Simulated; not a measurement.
# BeAu (P2_13): relaxation of cell and ions, by script

Aim: a relaxation of cell and ions, for BeAu (P2_13), run from a script.

All numbers are computed with an electronic-structure code, driven from Python. Level of theory: DFT PBEsol, plane waves, PAW.

**Measured values to compare with.**

“Fermi surface, possible unconventional fermions, and unusually robust resistive critical fields in the chiral-structured superconductor AuBe”, 2018, arxiv:1812.02830 reports, for a bulk crystal of BeAu at 300 K: lattice constant a 4.659 Å.

How close the calculation comes is told below.

### Step 1. Starting point

It takes space group P2_13 (No. 198, cubic). Conventional cell: a = 4.668 Å, b = 4.668 Å, c = 4.668 Å, α = 90.00°, β = 90.00°, γ = 90.00°. Be (site symmetry 3) is surrounded by 7 Au at 2.47 to 2.53 Å. Au (site symmetry 3) is surrounded by 7 Be at 2.47 to 2.53 Å.

The script holds or builds the structure itself.

### Step 2. The code

vcrelax.py reads:

```python
'''Relax cell and ions of BeAu.'''

from pathlib import Path
import json

import dft as az
from ase.data import atomic_numbers
import numpy as np
from pymatgen.core import Structure
import spglib

WIDTH_EV = 0.05

def edges_and_angles(cell):
    cell = np.asarray(cell)
    a, b, c = np.linalg.norm(cell, axis=1)
    cosines = cell[1] @ cell[2] / (b * c), cell[0] @ cell[2] / (a * c), cell[0] @ cell[1] / (a * b)
    return (a, b, c, *np.degrees(np.arccos(cosines)))

lattice = az.Lattice.of(
    (4.668, 0.0, 0.0),
    (0.0, 4.668, 0.0),
    (0.0, 0.0, 4.668),
)
sites = [
    ('Be', (0.844, 0.844, 0.844)),
    ('Be', (0.656, 0.156, 0.344)),
    ('Be', (0.344, 0.656, 0.156)),
    ('Be', (0.156, 0.344, 0.656)),
    ('Au', (0.15, 0.15, 0.15)),
    ('Au', (0.35, 0.85, 0.65)),
    ('Au', (0.65, 0.35, 0.85)),
    ('Au', (0.85, 0.65, 0.35)),
]
beau = az.Crystal(lattice=lattice)
for symbol, position in sites:
    beau = beau.atom(symbol, position)

# every cell quantity that the symmetry leaves free
model = (
    beau.calculation()
    .functional(az.Functional.PBESOL)
    .occupations(az.OccupationsMethod.FERMI_DIRAC, width=WIDTH_EV)
    .pseudopotentials('paw')
    .kpoints(7)
    .relax(max_steps=60, cell=True, stress_tolerance=0.01)
    .density()
    .electron_localization_function()
    .output_files(volumetric_format='npy')
)
outcome = model.run(threads=1, pin='off', events_out='stream.ndjson')
with open('stream.ndjson') as stream:
    events = [json.loads(line) for line in stream]
steps = [e['data'] for e in events if e['event'] == 'relax_step']
summary = outcome.report
for s in steps:
    flag = '' if s['accepted'] else '  (rejected)'
    print('step %2d  E = %.5f eV  largest force component = %.4f eV/A%s' % (s['step'], s['lagrangian_ev'], s['allowed_force_max_ev_ang'], flag))

first, last = steps[0], steps[-1]
symbols = [site.symbol for site in outcome.lattice.sites]
print(f'energy gained {first["lagrangian_ev"] - last["lagrangian_ev"]:.4f} eV in {len(steps) - 1} steps')
for label, vectors in (('before', first['cell_ang']), ('after', outcome.lattice.cell_ang)):
    print(label, 'a b c (A) {:.4f} {:.4f} {:.4f}  angles {:.2f} {:.2f} {:.2f}'.format(*edges_and_angles(vectors)), f' V = {abs(np.linalg.det(vectors)):.3f} A^3')
print('final stress xx yy zz (GPa, compression positive):', np.round(np.diag(summary['stress_gpa']), 3) + 0.0)

fractions = [site.position_frac for site in outcome.lattice.sites]
numbers = [atomic_numbers[s] for s in symbols]
for tolerance in (1e-3, 1e-2, 1e-1):
    print(f'space group at {tolerance} A:', spglib.get_spacegroup((outcome.lattice.cell_ang, fractions, numbers), symprec=tolerance))

print('atom   start x y z (A)              end x y z (A)')
for symbol, a, b in zip(symbols, first['positions_ang'], last['positions_ang']):
    print(f'{symbol:3s}', ' '.join(f'{v:8.4f}' for v in a), '  ', ' '.join(f'{v:8.4f}' for v in b))

change = np.array(last['positions_ang']) @ np.linalg.inv(last['cell_ang']) - np.array(first['positions_ang']) @ np.linalg.inv(first['cell_ang'])
moved = np.linalg.norm(change @ np.array(last['cell_ang']), axis=1)
print('displacement within the cell, strain taken out (A):', ' '.join(f'{s}:{d:.3f}' for s, d in zip(symbols, moved)))

print(f'free energy      {summary["free_energy_ev"]:.5f} eV')
print(f'per atom         {summary["free_energy_ev"] / len(outcome.lattice.sites):.5f} eV')
print(f'SCF iterations   {summary["n_iterations"]}  (converged: {summary["converged"]})')

final = Structure(outcome.lattice.cell_ang, [s.symbol for s in outcome.lattice.sites], [s.position_frac for s in outcome.lattice.sites])
print(final.to(fmt='poscar'))

# ELF is 0.5 in a uniform gas and nears 1 where pairs localise
folder = Path(outcome.write_results('elf'))
elf = np.load(folder / 'elf.npy')
peak = np.unravel_index(elf.argmax(), elf.shape)
print(f'largest ELF {elf.max():.3f} at grid fractions', np.round(np.array(peak) / elf.shape, 3))
for level in (0.2, 0.5, 0.7, 0.8, 0.9):
    print(f'share of the cell with ELF over {level}: {np.mean(elf > level):.3f}')
```

### Step 3. What the engine is handed

The package turns the script's settings into the engine's input:

```yaml
crystal:
  lattice:
    - [4.668, 0.0, 0.0]
    - [0.0, 4.668, 0.0]
    - [0.0, 0.0, 4.668]
  atoms:
    - { symbol: Be, position: [0.844, 0.844, 0.844] }
    - { symbol: Be, position: [0.656, 0.156, 0.344] }
    - { symbol: Be, position: [0.344, 0.656, 0.156] }
    - { symbol: Be, position: [0.156, 0.344, 0.656] }
    - { symbol: Au, position: [0.15, 0.15, 0.15] }
    - { symbol: Au, position: [0.35, 0.85, 0.65] }
    - { symbol: Au, position: [0.65, 0.35, 0.85] }
    - { symbol: Au, position: [0.85, 0.65, 0.35] }
kpoints:
  mp_grid:
    grid: [7, 7, 7]
hamiltonian:
  xc: pbesol
  pseudopotentials:
    kind: paw
scf:
  occupations:
    method: fermi_dirac
    width: 0.05
relax:
  max_steps: 60
  cell:
    stress_tol: 0.01
output:
  write_density: true
  volumetric_format: npy
  elf: true
```

### Step 4. Running it

Run with:

```sh
python vcrelax.py
```

Standard output:

```text
DeckWarning: basis.ecutwfc = 420 eV, auto-derived from the records' recommended cutoffs: set by Be (normal level)
step  1  E = -52391.41808 eV  largest force component = 0.0352 eV/A
step  2  E = -52391.42168 eV  largest force component = 0.0282 eV/A
step  3  E = -52391.42316 eV  largest force component = 0.0188 eV/A
step  4  E = -52391.42384 eV  largest force component = 0.0032 eV/A
step  5  E = -52391.42386 eV  largest force component = 0.0014 eV/A
step  6  E = -52391.42369 eV  largest force component = 0.0014 eV/A
energy gained 0.0056 eV in 5 steps
before a b c (A) 4.6680 4.6680 4.6680  angles 90.00 90.00 90.00  V = 101.717 A^3
after a b c (A) 4.6587 4.6587 4.6587  angles 90.00 90.00 90.00  V = 101.109 A^3
final stress xx yy zz (GPa, compression positive): [0.005 0.005 0.005]
space group at 0.001 A: P2_13 (198)
space group at 0.01 A: P2_13 (198)
space group at 0.1 A: P2_13 (198)
atom   start x y z (A)              end x y z (A)
Be    3.9398   3.9398   3.9398      3.9386   3.9386   3.9386
Be    3.0622   0.7282   1.6058      3.0494   0.7201   1.6093
Be    1.6058   3.0622   0.7282      1.6093   3.0494   0.7201
Be    0.7282   1.6058   3.0622      0.7201   1.6093   3.0494
Au    0.7002   0.7002   0.7002      0.7111   0.7111   0.7111
Au    1.6338   3.9678   3.0342      1.6182   3.9476   3.0404
Au    3.0342   1.6338   3.9678      3.0404   1.6182   3.9476
Au    3.9678   3.0342   1.6338      3.9476   3.0404   1.6182
displacement within the cell, strain taken out (A): Be:0.012 Be:0.012 Be:0.012 Be:0.012 Au:0.021 Au:0.021 Au:0.021 Au:0.021
free energy      -52391.42369 eV
per atom         -6548.92796 eV
SCF iterations   5  (converged: True)
Be4 Au4
1.0
   4.6586866630356596   -0.0000000000000000   -0.0000000000000000
  -0.0000000000000000    4.6586866630356596    0.0000000000000000
  -0.0000000000000000    0.0000000000000000    4.6586866630356596
Be Au
4 4
direct
   0.8454305616376215    0.8454305616376215    0.8454305616376215 Be
   0.6545694383623786    0.1545694383623787    0.3454305616376213 Be
   0.3454305616376213    0.6545694383623786    0.1545694383623787 Be
   0.1545694383623787    0.3454305616376213    0.6545694383623786 Be
   0.1526382996437091    0.1526382996437091    0.1526382996437091 Au
   0.3473617003562909    0.8473617003562909    0.6526382996437092 Au
   0.6526382996437092    0.3473617003562909    0.8473617003562909 Au
   0.8473617003562909    0.6526382996437092    0.3473617003562909 Au

largest ELF 0.785 at grid fractions [0.344 0.844 0.656]
share of the cell with ELF over 0.2: 0.939
share of the cell with ELF over 0.5: 0.064
share of the cell with ELF over 0.7: 0.003
share of the cell with ELF over 0.8: 0.000
share of the cell with ELF over 0.9: 0.000
```

(Warnings from the package without file and line.)

Wall time 58 s (1 thread of Arm Neoverse V1, shared host); peak memory 0.47 GiB.

Lines on the test bed's own set-up are left out of the output.

### Step 5. The run's own record

From the engine's report, whether the script printed it or not:

| item | value |
| --- | --- |
| SCF cycles in all | 30 |
| k-points solved | 24 |
| plane waves | 1935 |
| bands | 51 |
| valence electrons | 84 |
| free energy (eV) | -52391.42369 |
| Fermi level (eV) | 16.890 |
| lowest empty less highest filled level on the mesh, by band count (eV) | -1.243 |
| pressure (GPa; positive when compressed) | 0.01 |

### Step 6. The relaxation, step by step

Step by step:

| step | E - E(step 1) (eV/cell) | largest force component (eV/Å) | pressure (GPa) | volume (Å³) |
| --- | --- | --- | --- | --- |
| 1 | 0.0000 | 0.0352 | -0.82 | 101.72 |
| 2 | -0.0036 | 0.0282 | 0.70 | 100.74 |
| 3 | -0.0051 | 0.0188 | 0.23 | 101.01 |
| 4 | -0.0058 | 0.0032 | -0.03 | 101.14 |
| 5 | -0.0058 | 0.0014 | 0.00 | 101.11 |
| 6 | -0.0056 | 0.0014 | 0.01 | 101.11 |

Step 1 is the start. Step 6 repeats the geometry before it on a plane-wave basis chosen anew for that cell, so its energy need not be comparable with the rows above.

|  | before | after | change |
| --- | --- | --- | --- |
| a (Å) | 4.668 | 4.659 | -0.2 % |
| b (Å) | 4.668 | 4.659 | -0.2 % |
| c (Å) | 4.668 | 4.659 | -0.2 % |
| volume (Å³/atom) | 12.71 | 12.64 | -0.6 % |
| shortest distance (Å) | 2.474 | 2.479 | +0.2 % |
| space group (0.01 Å) | P2_13 | P2_13 | same |

The run keeps the 12 symmetry operations of the start, so it could not have lowered the symmetry.

### Step 7. Density on the grid

Density in a lattice plane of the grid's cell (edges 4.66 and 4.66 Å, at 0.153 of the third edge), which holds Be and Au.

Ten even steps from '0' (0.06 e/Å³) to '9' (14.02 e/Å³):
```
000000000000000000000000
000000000000000000000000
000000000000000000000000
000000000000000000000000
000000000000000000000000
000000000000000000000000
000000000000000000000000
000000000000000000000000
000000000000000000000000
000000000000000000000000
000000000000000000000000
000000000000000000000000
000000000000000000000000
012222100000000000000000
124554310000000000000000
246887421000000000000000
247998531000000000000000
146887420000000000000000
124554310000000000000000
011221100000000000000000
```
Columns run along the first of these edges and rows up along the second, over one cell in 24 and 20 even steps from the bottom left corner. Atoms in the plane (fractional): Be at (0.65, 0.35), Au at (0.15, 0.15).

ELF in the same plane.

Ten even steps from '0' (0.00) to '9' (0.76):
```
344444333222334444444333
333433333332334455444444
444444433333334555544444
444554443333334455444444
444555544333333444444444
334456554333333344444443
333456654433334444444333
234456654433445555443322
234555554444456665543222
334555544444555554433322
344444444445542111233333
444444444455420000024444
444554444456510000035554
556666544466620000146654
567777665456641001356544
678998765445654334555445
678999765444555555554435
678898765333445555443334
567777654333344444443333
456666543233334444433333
```
Columns run along the first of these edges and rows up along the second, over one cell in 24 and 20 even steps from the bottom left corner. Atoms in the plane (fractional): Be at (0.65, 0.35), Au at (0.15, 0.15).

Both are smooth fields of the valence electrons: close to the nuclei they are not physical.

Outside the cores ELF peaks at 0.53 on the Be–Au line, 0.9 Å from Be.

### Step 8. Summary of results

| quantity | value |
| --- | --- |
| free energy | -52391.4237 eV (-6548.9280 eV/atom) |
| moves of the relaxation | 4 |
| energy gained (ahead of the last change of basis) | 0.7 meV/atom |
| last largest force component | 0.0014 eV/Å |
| relaxed conventional cell | a = 4.659 Å, b = 4.659 Å, c = 4.659 Å, α = 90.00°, β = 90.00°, γ = 90.00° |
| space group at the end | P2_13 |
| highest ELF outside the cores | 0.53, on the Be–Au line |

In words: A measured lattice constant a of BeAu is 4.659 Å (300 K; “Fermi surface, possible unconventional fermions, and unusually robust resistive critical fields in the chiral-structured superconductor AuBe”, 2018, arxiv:1812.02830); the calculated 4.659 Å misses it by 0.0 %. That is the cell relaxed with PBEsol, without thermal expansion or zero-point motion. Over 4 moves the cell shrank by 0.6 % in volume, and the space group stayed P2_13. Reading the output:
- Energies along a relaxation are free energies. Rows at an unchanged volume are solved on a plane-wave basis chosen afresh for that cell, so the energy jumps there and such rows are no steps of the walk.
- Spin-orbit coupling, which matters for elements this heavy, is left out.
- Densities and potentials on the grid are those of the valence electrons, and inside the cores they hang on the potentials used.
